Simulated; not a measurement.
**Excited configurations of Fe**

Aim: excitation energies and quantum defects of the outer electron of Fe, by total-energy differences.

The numbers are computed with a radial shooting solver on a logarithmic mesh, Libxc functionals (non-relativistic Kohn-Sham, r2SCAN, spin-polarised, spherical densities, point nucleus; open shells are filled with parallel spins first), except any that are marked as measured or tabulated.

4 further runs of the same task are left out: 4 that didn't finish.

**1. Starting point**

```
element       : iron (Z = 26)
charge        : 0
electrons     : 26
configuration : [Ar] 3d6 4s2
```

Outer shells as boxes (Hund's rule):

Fe
```
[Ar] core
3d [↑↓][↑ ][↑ ][↑ ][↑ ]
4s [↑↓]
```

**2. Ground configuration: [Ar] 3d6 4s2**

The run's settings:

```text
Z 26
configuration [Ar] 3d6 4s2
relativity non-relativistic
functional r2scan,r2scan
spin polarised
nucleus point
```

**3. The ion: [Ar] 3d6 4s1**

The run's settings:

```text
Z 26
configuration [Ar] 3d6 4s1
relativity non-relativistic
functional r2scan,r2scan
spin polarised
nucleus point
```

**4. Outer electron in 4p: [Ar] 3d6 4s1 4p1**

The run's settings:

```text
Z 26
configuration [Ar] 3d6 4s1 4p1
relativity non-relativistic
functional r2scan,r2scan
spin polarised
nucleus point
```

**5. Outer electron in 4d: [Ar] 3d6 4s1 4d1**

The run's settings:

```text
Z 26
configuration [Ar] 3d6 4s1 4d1
relativity non-relativistic
functional r2scan,r2scan
spin polarised
nucleus point
```

**6. Outer electron in 5s: [Ar] 3d6 4s1 5s1**

The run's settings:

```text
Z 26
configuration [Ar] 3d6 4s1 5s1
relativity non-relativistic
functional r2scan,r2scan
spin polarised
nucleus point
```

**7. Outer electron in 5p: [Ar] 3d6 4s1 5p1**

The run's settings:

```text
Z 26
configuration [Ar] 3d6 4s1 5p1
relativity non-relativistic
functional r2scan,r2scan
spin polarised
nucleus point
```

**8. Outer electron in 6p: [Ar] 3d6 4s1 6p1**

The run's settings:

```text
Z 26
configuration [Ar] 3d6 4s1 6p1
relativity non-relativistic
functional r2scan,r2scan
spin polarised
nucleus point
```

**9. Outer electron in 6d: [Ar] 3d6 4s1 6d1**

The run's settings:

```text
Z 26
configuration [Ar] 3d6 4s1 6d1
relativity non-relativistic
functional r2scan,r2scan
spin polarised
nucleus point
```

What does the calculation give? Wanted: for each run, outer orbital; excitation; binding; n*; quantum defect; <r>.

As calculated:

| outer orbital | excitation (eV) | binding (eV) | n* | quantum defect | <r> (bohr) |
| --- | --- | --- | --- | --- | --- |
| 4p | 2.448 | 5.105 | 1.633 | 2.367 | 3.842 |
| 4d | 5.987 | 1.565 | 2.948 | 1.052 | 9.895 |
| 5s | 4.947 | 2.605 | 2.285 | 2.715 | 8.124 |
| 5p | 5.665 | 1.888 | 2.685 | 2.315 | 10.50 |
| 6p | 6.515 | 1.037 | 3.621 | 2.379 | 19.99 |
| 6d | 6.926 | 0.627 | 4.659 | 1.341 | 31.64 |

Binding is E(ion) − E, and n* = 1/√(2·binding) in atomic units. The Δ-SCF energy to the ion that was run is 7.553 eV (NIST's first ionisation energy, to the ion's ground state: 7.902 eV, measured). Mean quantum defects: p 2.35, d 1.20, s 2.71. They fall with l, since high-l orbitals stay out of the core. Self-interaction in the functional shifts them, so they are the method's values and not measured ones. Open shells are spherical and high-spin; term and fine-structure splittings are not resolved.

**Sources of the measured values.**

From NIST: ionisation energy of Fe 7.90247 eV.

Time and hardware: 8 timed runs behind this took 0.14 to 0.29 s of wall time each (median 0.2 s), on one thread (processor not recorded).
